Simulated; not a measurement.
# HBr: one candidate structure

Where does HBr go from the start given, LiPd type (P-6m2, No. 187)?

Computed with an electronic-structure code (DFT PBE, scalar-relativistic, plane waves, PAW, unless a step's input says otherwise).

## (1) The starting structure

Symmetry: P-6m2, No. 187, hexagonal system. Conventional cell: a = 3.515 Å, b = 3.515 Å, c = 5.271 Å, α = 90.00°, β = 90.00°, γ = 120.00°. H (site symmetry -6m2) is surrounded by 6 Br at 3.33 Å and 6 H at 3.52 Å. Around Br (site symmetry -6m2) lie 6 H at 3.33 Å and 6 Br at 3.52 Å.

Structure file:

```
CELL_PARAMETERS angstrom
3.51504 0.00000 0.00000
-1.75752 3.04411 0.00000
0.00000 0.00000 5.27065
ATOMIC_POSITIONS crystal
H 0.66667 0.33333 0.00000
Br 0.00000 0.00000 0.50000
```

This is candidate A: LiPd type (P-6m2, No. 187).

## (2) A first look at the start (candidate A)

input.yaml

```yaml
crystal:
  lattice:
    - [3.5150390475, 0.0, 0.0]
    - [-1.7575195237, 3.0441131105, 0.0]
    - [0.0, 0.0, 5.2706549475]
  atoms:
    - { symbol: H, position: [0.6666666667, 0.3333333333, 0.0] }
    - { symbol: Br, position: [0.0, 0.0, 0.5] }
basis:
  ecutwfc: 420
kpoints:
  mp_grid: { grid: [6, 6, 4] }
hamiltonian:
  xc: pbe
scf:
  occupations: { method: gaussian, width: 0.1 }
  lower_state_search: "off"
output:
  forces: true
  stress: true
  eigenvalues: true
```

Launch:

```sh
$ dft run input.yaml --threads 1 --pin off --max-ram 2560MiB --backend cpu --events-out ev --progress --plain --runs-dir out
```

Standard output, cut to the lines that bear on the results:

```text
Warning: RAYON_NUM_THREADS=1 ignored (pool sized by the plan → 1); use --threads N
[...]
Pseudopotentials: kind: paw
Pseudopotential: H, paw, valence charge 1, recommended cutoff 420 eV (normal), H.paw
Pseudopotential: Br, paw, valence charge 7, recommended cutoff 420 eV (normal), Br.paw
Functional definition: PBE
[...]
Crystal: 2 atoms, lattice volume = 56.397 Å³
Basis set: ecut = 420 eV, 1103 PW (Γ), exchange–correlation on 48×48×72 points (8 copies of the dense FFT grid, shifted against one another)
Bands: 8, of which v1, the nominal top of the filled ones, is band 4 counted from 1 (3 counted from 0)
Symmetry: 12 space group operations
Space group: P-6m2 (ITA 187), of the structure as read, at distance tolerance 3.8e-5 Å
k-points: 21 of 144 (time reversal used)
[...]
SCF iter   1: F=—  HF=-2795.659000 eV  |F-HF|=—  |Δ(HF+E_count)|=         —  Δρ=1.22e-2  dr2=1.29e-1  ethr=1.77e-3  ⟨swp⟩=6.9  Hψ=1356  notcnv=0
[...]
SCF iter   9: F=-2795.638304 eV  HF=-2795.638304 eV  |F-HF|=8.96e-11  |Δ(HF+E_count)|=   6.14e-9  Δρ=1.16e-6  dr2=6.26e-10  ethr=1.25e-9  ⟨swp⟩=4.0  Hψ=506  notcnv=0
[...]
SCF converged after 9 iterations
Free energy (F): -2795.638304 eV
[...]
E sigma→0 (E₀):  -2795.626308 eV
Entropy (-TS):   -0.023993 eV (-11.997 meV/atom)
Fermi energy:    -1.216280 eV
[...]
--- Forces (eV/Å), atoms counted from 1 ---
  atom   1  H     -0.00000000     0.00000000     0.00000000
  atom   2  Br     0.00000000     0.00000000     0.00000000
[...]
--- Stress (GPa, compression-positive) ---
       -2.941484       0.000000       0.000000
       -0.000000      -2.941484       0.000000
        0.000000       0.000000      -6.754106
  P = ⅓ Tr σ = -4.2124 GPa (-42.124 kbar)
--- Band table (eV; the first three rows and the last of 21) ---
  k-point 0: bands = ["-15.1091", "-2.9993", "-2.5187", "-0.7068", "-0.7068", "7.4424", "9.0532", "9.9084"]
[...]
```

Run time: 1.4 s. Hardware: 1 thread of Intel Xeon Platinum 8375C at 2.90GHz (Ice Lake), shared host; peak memory 0.33 GiB.

Read-out: pressure -4.2 GPa, largest force 0.00 eV/Å, gap on this mesh none (metal). Stress or forces are large, so a loose relaxation on a coarse mesh comes first.

## (3) Coarse relaxation (candidate A)

input.yaml, as its differences from that of step 2:

```diff
@@ -21 +21,6 @@
   eigenvalues: true
+relax:
+  adjacent_minimum: "off"
+  f_tol: 0.04
+  max_steps: 70
+  cell: { stress_tol: 0.4 }
```

Launch:

```sh
$ dft run input.yaml --threads 1 --pin off --max-ram 2560MiB --backend cpu --events-out ev --progress --plain --runs-dir out
```

Standard output:

```text
Warning: RAYON_NUM_THREADS=1 ignored (pool sized by the plan → 1); use --threads N
Engine: dft, x86_64-unknown-linux-gnu
[... 4 set-up lines as earlier in the session ...]
  parameter kappa = 0.804
  parameter beta = 0.06672455060314922
  exchange = pbe_x(kappa = kappa, mu = beta*pi^2/3)
  correlation = pbe_c(beta = beta)
Crystal: 2 atoms, lattice volume = 56.397 Å³
Basis set: ecut = 420 eV, 1103 PW (Γ), exchange–correlation on 48×48×72 points (8 copies of the dense FFT grid, shifted against one another)
Bands: 8, of which v1, the nominal top of the filled ones, is band 4 counted from 1 (3 counted from 0)
[... 2 set-up lines as earlier in the session ...]
k-points: 21 of 144 (time reversal used)
Non-local potential: H, projectors of the file, l = 0: 2, l = 1: 1
Non-local potential: Br, projectors of the file, l = 0: 2, l = 1: 2, l = 2: 2
PAW form: soft (Blöchl's): semilocal exchange-correlation on the pseudo side does not see the compensation charge
PAW one-centre angular grid: H, 110 points (default); XC on 64 Gauss nodes
PAW one-centre angular grid: Br, 110 points (default); XC on 64 Gauss nodes
Initial density: superposition of atomic densities (neutral atoms: chi_scale 0, normalization atom), corrected by the library's trained network
Initial wavefunctions: pseudopotential atomic-orbital guess
Functional: x = pbe(κ = 0.804, μ = 0.2195149727645171), c = pbe(β = 0.06672455060314922)
SCF iter   1: F=—  HF=-2795.659000 eV  |F-HF|=—  |Δ(HF+E_count)|=         —  Δρ=1.22e-2  dr2=1.29e-1  ethr=1.77e-3  ⟨swp⟩=6.9  Hψ=1356  notcnv=0
preconditioner: auto → LDOS  [metal: Δε(μ)=0.054 eV  Ē_g=11.439 eV  σ=0.100 eV  W_gap=0.28  n_scr=2 (ndim 8)  ℏωp=14.0 eV  f_vac=0.014  D(μ)=2.83/eV (n_scr^D=22)  β→1.0]
SCF iter   2: F=—  HF=-2795.646992 eV  |F-HF|=—  |Δ(HF+E_count)|=   1.20e-2  Δρ=1.19e-2  dr2=1.42e-1  ethr=1.62e-3  ⟨swp⟩=2.0  Hψ=409  notcnv=0
SCF iter   3: F=—  HF=-2795.639242 eV  |F-HF|=—  |Δ(HF+E_count)|=   7.75e-3  Δρ=3.42e-3  dr2=1.55e-2  ethr=1.62e-3  ⟨swp⟩=2.0  Hψ=200  notcnv=0
SCF iter   4: F=—  HF=-2795.638869 eV  |F-HF|=—  |Δ(HF+E_count)|=   3.73e-4  Δρ=2.65e-3  dr2=9.08e-3  ethr=1.94e-4  ⟨swp⟩=1.0  Hψ=168  notcnv=0
SCF iter   5: F=—  HF=-2795.638415 eV  |F-HF|=—  |Δ(HF+E_count)|=   4.55e-4  Δρ=1.28e-3  dr2=2.05e-3  ethr=1.14e-4  ⟨swp⟩=1.0  Hψ=168  notcnv=0
SCF iter   6: F=—  HF=-2795.638306 eV  |F-HF|=—  |Δ(HF+E_count)|=   1.09e-4  Δρ=4.10e-4  dr2=1.98e-4  ethr=2.56e-5  ⟨swp⟩=1.0  Hψ=168  notcnv=0
SCF iter   7: F=—  HF=-2795.638296 eV  |F-HF|=—  |Δ(HF+E_count)|=   1.04e-5  Δρ=5.60e-5  dr2=3.51e-6  ethr=2.48e-6  ⟨swp⟩=1.0  Hψ=168  notcnv=0
SCF iter   8: F=—  HF=-2795.638304 eV  |F-HF|=—  |Δ(HF+E_count)|=   8.49e-6  Δρ=1.71e-5  dr2=3.70e-7  ethr=4.39e-8  ⟨swp⟩=1.1  Hψ=171  notcnv=0
SCF iter   9: F=-2795.638304 eV  HF=-2795.638304 eV  |F-HF|=9.14e-11  |Δ(HF+E_count)|=   6.32e-9  Δρ=1.16e-6  dr2=6.23e-10  ethr=1.25e-9  ⟨swp⟩=4.0  Hψ=508  notcnv=0
SCF 1 converged in 9 iterations: F = -2795.638304 eV  dr2 = 6.23e-10
relax step   1: F+E_penalty+E_count = -2795.63830428 eV  Δ(F+E_penalty+E_count) = +0.000e0 eV  max|allowed force component| = 2.494e-18 eV/Å  Δτ_max = 0.0000 Å  P = -4.212 GPa  Ω = 56.397 Å³  (9 SCF iters, dr2 threshold 1.00e-7 eV, accepted)
Crystal: 2 atoms, lattice volume = 51.826 Å³
Basis set: ecut = 420 eV, 1031 PW (Γ), exchange–correlation on 48×48×72 points (8 copies of the dense FFT grid, shifted against one another)
Initial density: handed on by an earlier stage of this run
Initial wavefunctions: those handed on with the density
iter 1 solved again at ethr=1.17e-5 eV; its pass at ethr=3.10e-3 eV (dr2=9.36e-4 eV) is discarded
SCF iter   1: F=—  HF=-2795.798965 eV  |F-HF|=—  |Δ(HF+E_count)|=         —  Δρ=1.45e-3  dr2=7.47e-4  ethr=1.17e-5  ⟨swp⟩=2.8  Hψ=1782  notcnv=0
preconditioner: auto → none  [metal: Δε(μ)=0.104 eV  Ē_g=11.649 eV  σ=0.100 eV  W_gap=0.48  n_scr=2 (ndim 8)  ℏωp=14.6 eV  f_vac=0.007  D(μ)=3.03/eV (n_scr^D=22)]
SCF iter   2: F=—  HF=-2795.798903 eV  |F-HF|=—  |Δ(HF+E_count)|=   6.17e-5  Δρ=4.61e-4  dr2=8.07e-5  ethr=9.33e-6  ⟨swp⟩=1.6  Hψ=209  notcnv=0
SCF iter   3: F=—  HF=-2795.798937 eV  |F-HF|=—  |Δ(HF+E_count)|=   3.32e-5  Δρ=2.16e-4  dr2=3.00e-5  ethr=1.01e-6  ⟨swp⟩=2.3  Hψ=234  notcnv=0
SCF iter   4: F=—  HF=-2795.798939 eV  |F-HF|=—  |Δ(HF+E_count)|=   2.61e-6  Δρ=1.19e-4  dr2=9.64e-6  ethr=3.75e-7  ⟨swp⟩=1.0  Hψ=168  notcnv=0
iter 5 did not close the SCF: its close was put off for the readings that it lacked (scf_convergence_deferred on its scf_iter line)
SCF iter   5: F=-2795.798940 eV  HF=-2795.798940 eV  |F-HF|=1.20e-8  |Δ(HF+E_count)|=   3.18e-7  Δρ=1.68e-5  dr2=1.54e-7  ethr=1.21e-7  ⟨swp⟩=1.0  Hψ=170  notcnv=0
SCF iter   6: F=-2795.798940 eV  HF=-2795.798940 eV  |F-HF|=5.06e-9  |Δ(HF+E_count)|=   7.16e-8  Δρ=3.01e-6  dr2=6.83e-9  ethr=1.93e-9  ⟨swp⟩=3.1  Hψ=689  notcnv=0
SCF 2 converged in 6 iterations: F = -2795.798940 eV  dr2 = 6.83e-9
relax step   2: F+E_penalty+E_count = -2795.79893962 eV  Δ(F+E_penalty+E_count) = -1.606e-1 eV  max|allowed force component| = 5.782e-18 eV/Å  Δτ_max = 0.0000 Å  P = -4.527 GPa  Ω = 51.826 Å³  energy of the carried Pulay correction = +8.367e-4 eV  (6 SCF iters, dr2 threshold 2.00e-7 eV, accepted)
Crystal: 2 atoms, lattice volume = 47.595 Å³
Basis set: ecut = 420 eV, 915 PW (Γ), exchange–correlation on 48×48×72 points (8 copies of the dense FFT grid, shifted against one another)
iter 1 solved again at ethr=9.45e-6 eV; its pass at ethr=3.10e-3 eV (dr2=7.56e-4 eV) is discarded
SCF iter   1: F=—  HF=-2795.971551 eV  |F-HF|=—  |Δ(HF+E_count)|=         —  Δρ=1.01e-3  dr2=6.42e-4  ethr=9.45e-6  ⟨swp⟩=2.8  Hψ=1806  notcnv=0
preconditioner: auto → none  [metal: Δε(μ)=0.030 eV  Ē_g=11.982 eV  σ=0.100 eV  W_gap=0.17  n_scr=2 (ndim 8)  ℏωp=15.2 eV  f_vac=0.003  D(μ)=2.42/eV (n_scr^D=22)]
SCF iter   2: F=—  HF=-2795.971555 eV  |F-HF|=—  |Δ(HF+E_count)|=   3.68e-6  Δρ=3.98e-4  dr2=7.91e-5  ethr=8.03e-6  ⟨swp⟩=1.1  Hψ=174  notcnv=0
SCF iter   3: F=—  HF=-2795.971590 eV  |F-HF|=—  |Δ(HF+E_count)|=   3.53e-5  Δρ=7.44e-5  dr2=2.34e-6  ethr=9.89e-7  ⟨swp⟩=2.6  Hψ=241  notcnv=0
SCF iter   4: F=—  HF=-2795.971593 eV  |F-HF|=—  |Δ(HF+E_count)|=   2.58e-6  Δρ=2.44e-5  dr2=3.93e-7  ethr=2.93e-8  ⟨swp⟩=2.3  Hψ=249  notcnv=0
iter 5 did not close the SCF: its close was put off for the readings that it lacked (scf_convergence_deferred on its scf_iter line)
SCF iter   5: F=-2795.971593 eV  HF=-2795.971593 eV  |F-HF|=1.22e-8  |Δ(HF+E_count)|=   8.16e-8  Δρ=9.00e-6  dr2=2.94e-8  ethr=4.91e-9  ⟨swp⟩=1.0  Hψ=168  notcnv=0
SCF iter   6: F=-2795.971593 eV  HF=-2795.971593 eV  |F-HF|=5.90e-10  |Δ(HF+E_count)|=   2.96e-8  Δρ=2.31e-6  dr2=1.78e-9  ethr=3.68e-10  ⟨swp⟩=3.0  Hψ=659  notcnv=0
SCF 3 converged in 6 iterations: F = -2795.971593 eV  dr2 = 1.78e-9
relax step   3: F+E_penalty+E_count = -2795.97159274 eV  Δ(F+E_penalty+E_count) = -1.727e-1 eV  max|allowed force component| = 7.156e-18 eV/Å  Δτ_max = 0.0000 Å  P = -4.743 GPa  Ω = 47.595 Å³  energy of the carried Pulay correction = +1.677e-3 eV  (6 SCF iters, dr2 threshold 2.00e-7 eV, accepted)
[... from here on, the SCF cycles and remarks between the steps are left out ...]
relax step   4: F+E_penalty+E_count = -2796.15478087 eV  Δ(F+E_penalty+E_count) = -1.832e-1 eV  max|allowed force component| = 4.626e-18 eV/Å  Δτ_max = 0.0000 Å  P = -4.915 GPa  Ω = 43.860 Å³  energy of the carried Pulay correction = +2.478e-3 eV  (6 SCF iters, dr2 threshold 2.00e-7 eV, accepted)
relax step   5: F+E_penalty+E_count = -2796.34229784 eV  Δ(F+E_penalty+E_count) = -1.875e-1 eV  max|allowed force component| = 4.608e-18 eV/Å  Δτ_max = 0.0000 Å  P = -4.903 GPa  Ω = 40.624 Å³  energy of the carried Pulay correction = +3.221e-3 eV  (6 SCF iters, dr2 threshold 2.00e-7 eV, accepted)
relax step   6: F+E_penalty+E_count = -2796.53918047 eV  Δ(F+E_penalty+E_count) = -1.969e-1 eV  max|allowed force component| = 5.097e-17 eV/Å  Δτ_max = 0.0000 Å  P = -4.441 GPa  Ω = 37.743 Å³  energy of the carried Pulay correction = +3.925e-3 eV  (6 SCF iters, dr2 threshold 2.00e-7 eV, accepted)
relax step   7: F+E_penalty+E_count = -2796.73858319 eV  Δ(F+E_penalty+E_count) = -1.994e-1 eV  max|allowed force component| = 9.252e-18 eV/Å  Δτ_max = 0.0000 Å  P = -3.650 GPa  Ω = 35.376 Å³  energy of the carried Pulay correction = +4.535e-3 eV  (6 SCF iters, dr2 threshold 2.00e-7 eV, accepted)
relax step   8: F+E_penalty+E_count = -2796.90737649 eV  Δ(F+E_penalty+E_count) = -1.688e-1 eV  max|allowed force component| = 2.768e-17 eV/Å  Δτ_max = 0.0000 Å  P = -2.760 GPa  Ω = 33.271 Å³  energy of the carried Pulay correction = +5.103e-3 eV  (6 SCF iters, dr2 threshold 2.00e-7 eV, accepted)
relax step   9: F+E_penalty+E_count = -2796.98965873 eV  Δ(F+E_penalty+E_count) = -8.228e-2 eV  max|allowed force component| = 1.847e-17 eV/Å  Δτ_max = 0.0000 Å  P = +0.199 GPa  Ω = 30.533 Å³  energy of the carried Pulay correction = +5.886e-3 eV  (6 SCF iters, dr2 threshold 2.00e-7 eV, accepted)
relax step  10: F+E_penalty+E_count = -2797.14275179 eV  Δ(F+E_penalty+E_count) = -1.531e-1 eV  max|allowed force component| = 2.732e-17 eV/Å  Δτ_max = 0.0000 Å  P = -0.144 GPa  Ω = 29.399 Å³  energy of the carried Pulay correction = +6.218e-3 eV  (6 SCF iters, dr2 threshold 2.00e-7 eV, accepted)
relax step  11: F+E_penalty+E_count = -2797.23586118 eV  Δ(F+E_penalty+E_count) = -9.311e-2 eV  max|allowed force component| = 2.718e-17 eV/Å  Δτ_max = 0.0000 Å  P = +3.571 GPa  Ω = 27.706 Å³  energy of the carried Pulay correction = +6.734e-3 eV  (5 SCF iters, dr2 threshold 2.00e-7 eV, accepted)
relax step  12: F+E_penalty+E_count = -2797.25005433 eV  Δ(F+E_penalty+E_count) = -1.419e-2 eV  max|allowed force component| = 2.718e-17 eV/Å  Δτ_max = 0.0000 Å  P = +1.304 GPa  Ω = 28.723 Å³  energy of the carried Pulay correction = +6.416e-3 eV  (4 SCF iters, dr2 threshold 2.00e-7 eV, accepted)
relax step  13: F+E_penalty+E_count = -2797.25432656 eV  Δ(F+E_penalty+E_count) = -4.272e-3 eV  max|allowed force component| = 2.747e-17 eV/Å  Δτ_max = 0.0000 Å  P = +0.086 GPa  Ω = 30.011 Å³  energy of the carried Pulay correction = +6.019e-3 eV  (5 SCF iters, dr2 threshold 2.00e-7 eV, accepted)
relax step  14: F+E_penalty+E_count = -2797.25787093 eV  Δ(F+E_penalty+E_count) = -3.544e-3 eV  max|allowed force component| = 9.396e-18 eV/Å  Δτ_max = 0.0000 Å  P = +0.033 GPa  Ω = 29.756 Å³  energy of the carried Pulay correction = +6.097e-3 eV  (4 SCF iters, dr2 threshold 2.00e-7 eV, accepted)
Basis set: ecut = 420 eV, 591 PW (Γ), exchange–correlation on 48×48×40 points (8 copies of the dense FFT grid, shifted against one another)
Initial wavefunctions: pseudopotential atomic-orbital guess (no wavefunctions were taken with the density)
iter 1 solved again at ethr=5.01e-6 eV; its pass at ethr=3.10e-3 eV (dr2=4.01e-4 eV) is discarded
SCF iter   1: F=—  HF=-2797.256478 eV  |F-HF|=—  |Δ(HF+E_count)|=         —  Δρ=2.40e-4  dr2=1.84e-6  ethr=5.01e-6  ⟨swp⟩=3.0  Hψ=1859  notcnv=0
eigensolver tolerance schedule: the retry pair's looser diagonalisation over-reported the residual by 217.47 of it (diagonalisation noise at 0.54 of the residual, at the tolerance the schedule requests for it); recorded, not acted on — ethr = c·dr2/N_el stays at c = 1.0e-1
preconditioner: auto → none  [insulator: Δε(μ)=0.272 eV  Ē_g=14.229 eV  σ=0.100 eV  W_gap=0.94  n_scr=6 (ndim 8)  ℏωp=19.3 eV  f_vac=0.000  D(μ)=0.08/eV (n_scr^D=0)  ε∞_Penn≈2.8]
SCF iter   2: F=—  HF=-2797.256494 eV  |F-HF|=—  |Δ(HF+E_count)|=   1.62e-5  Δρ=1.21e-4  dr2=4.12e-7  ethr=2.30e-8  ⟨swp⟩=2.5  Hψ=275  notcnv=0
SCF iter   3: F=—  HF=-2797.256499 eV  |F-HF|=—  |Δ(HF+E_count)|=   4.46e-6  Δρ=2.15e-5  dr2=5.08e-8  ethr=5.15e-9  ⟨swp⟩=2.1  Hψ=240  notcnv=0
SCF iter   4: F=-2797.256499 eV  HF=-2797.256499 eV  |F-HF|=6.01e-10  |Δ(HF+E_count)|=   1.27e-7  Δρ=1.66e-6  dr2=3.05e-10  ethr=1.60e-11  ⟨swp⟩=5.0  Hψ=945  notcnv=0
SCF 15 converged in 4 iterations: F = -2797.256499 eV  dr2 = 3.05e-10
relax step  15: F+E_penalty+E_count = -2797.25649890 eV  Δ(F+E_penalty+E_count) = +1.372e-3 eV  max|allowed force component| = 1.330e-17 eV/Å  Δτ_max = 0.0000 Å  P = +0.013 GPa  Ω = 29.756 Å³  stress off target by 1.87e-1 GPa  SCF on the basis re-selected at this cell (its energy is not comparable with the rows above)  (4 SCF iters)
basis re-selected at this cell: Δ(F+E_penalty+E_count) = +1.372e-3 eV, ΔP = -0.019 GPa vs the last step (what re-selecting the basis moved, of the pressure what is left beyond the Pulay correction that the steps carried, after the strain that the cell walked since its last selection, with what the two solves' SCF thresholds leave and, on support functions, any second-order correction that the steps lacked; it is no measure of the basis error at this ecutwfc). The dense FFT grid was sized anew with the basis: this SCF ran on 24×24×20 points, the steps before it on 24×24×36, so part of this shift can come from that change (see relax.cell in the input reference). This SCF's stress stands 1.87e-1 GPa from its target on what of the cell is left free (relax.cell.stress_tol is 4.00e-1 GPa) and its largest allowed force component is 1.33e-17 eV/Å (relax.f_tol is 4.00e-2 eV/Å): within both
SCF converged after 4 iterations
Free energy (F): -2797.256499 eV
Harris-Foulkes:  -2797.256499 eV  (|F-HF|=6.01e-10)
Internal energy: -2797.256081 eV  (E = F + TS)
E sigma→0 (E₀):  -2797.256290 eV
Entropy (-TS):   -0.000418 eV (-0.209 meV/atom)
Fermi energy:    5.353004 eV
--- Per-component energies (eV) ---
  E_band       = -12.512257
  E_kinetic    = 142.450090
  E_local      = -182.070546  (includes V_loc(G=0)·N_el)
  E_nonlocal   = 71.510800
  E_hartree    = 39.963850
  E_xc         = -270.662322
  E_vxc        = -111.823868  (∫ρ·V_xc dr)
  E_paw        = -2247.478638  (= ΣΔE_a)
  E_vpaw       = -12.505575  (= ΣTr[D̂ρ^β])
  E_aug_tail   = -0.000802  (compensation charges beyond the density's cutoff)
  E_ewald      = -350.968512
  E_smearing   = -0.000418  (= −TS)
  E_closure    = -0.000000  (closes the sum)
  Σ components = -2797.256499   (vs F -2797.256499, Δ=0.00e0)
--- Forces (eV/Å), atoms counted from 1 ---
  atom   1  H      0.00000000     0.00000000     0.00000000
  atom   2  Br     0.00000000     0.00000000     0.00000000
  max |Σ_I F_I| component: 2.89e-17 eV/Å
--- Stress (GPa, compression-positive) ---
       -0.073585       0.000000       0.000000
        0.000000      -0.073585       0.000000
        0.000000       0.000000       0.186644
  P = ⅓ Tr σ = 0.0132 GPa (0.132 kbar)
--- Band table (eV; the first three rows and the last of 21) ---
  k-point 0: bands = ["-12.0057", "2.7419", "2.7419", "3.6430", "6.0812", "13.3060", "13.6963", "13.6963"]
  k-point 1: bands = ["-11.1121", "0.5242", "3.4279", "3.4279", "5.4721", "14.2925", "14.8354", "14.8354"]
  k-point 2: bands = ["-9.7678", "-2.8128", "4.3006", "4.3006", "6.6439", "12.9197", "15.3862", "15.3862"]
  k-point 20: bands = ["-9.1085", "-1.2260", "1.9832", "2.2359", "3.2784", "10.0411", "16.3344", "17.6802"]
--- Relaxed structure (14 steps of the walk, 14 accepted, 1 SCFs on fresh bases) ---
  F+E_penalty+E_count = -2797.25649890 eV   max|allowed force component| = 1.330e-17 eV/Å   (the final SCF, on the basis selected at the relaxed cell)
  cell:  # Å, volume = 29.7561 Å³
    - [3.548592137229029, -2.914305809529475e-11, 0.0]
    - [-1.774296068589276, 3.0731709385246253, 0.0]
    - [0.0, 0.0, 2.7285541325309617]
  atoms:
    - { symbol: H, position: [0.6666666666666665, 0.3333333333333333, 0.0] }
    - { symbol: Br, position: [-3.700743415524894e-17, -1.1335401670642646e-33, 0.49999999999999994] }
```

It took 18 s on 1 thread of Intel Xeon Platinum 8375C at 2.90GHz (Ice Lake), shared host; peak memory 0.34 GiB.

Relaxation path:

```csv
step,energy from step 1 (eV/cell),largest force component (eV/Å),pressure (GPa),volume (Å³)
1,0.0000,0.0000,-4.21,56.40
2,-0.1606,0.0000,-4.53,51.83
3,-0.3333,0.0000,-4.74,47.60
4,-0.5165,0.0000,-4.92,43.86
5,-0.7040,0.0000,-4.90,40.62
6,-0.9009,0.0000,-4.44,37.74
7,-1.1003,0.0000,-3.65,35.38
8,-1.2691,0.0000,-2.76,33.27
9,-1.3514,0.0000,0.20,30.53
10,-1.5044,0.0000,-0.14,29.40
11,-1.5976,0.0000,3.57,27.71
12,-1.6118,0.0000,1.30,28.72
13,-1.6160,0.0000,0.09,30.01
14,-1.6196,0.0000,0.03,29.76
15,-1.6182,0.0000,0.01,29.76
```

Step 1 is the start. Step 15 repeats the geometry before it on a plane-wave basis chosen anew for that cell, so its energy need not be comparable with the rows above.

|  | before | after | change |
| --- | --- | --- | --- |
| a (Å) | 3.515 | 3.549 | +1.0 % |
| b (Å) | 3.515 | 3.549 | +1.0 % |
| c (Å) | 5.271 | 2.729 | -48.2 % |
| volume (Å³/atom) | 28.20 | 14.88 | -47.2 % |
| shortest distance (Å) | 3.326 | 2.461 | -26.0 % |
| space group (0.01 Å) | P-6m2 | P-6m2 | same |

The run keeps the 12 symmetry operations of the start, so it could not have lowered the symmetry.

(Continued in part 2 of 2.)
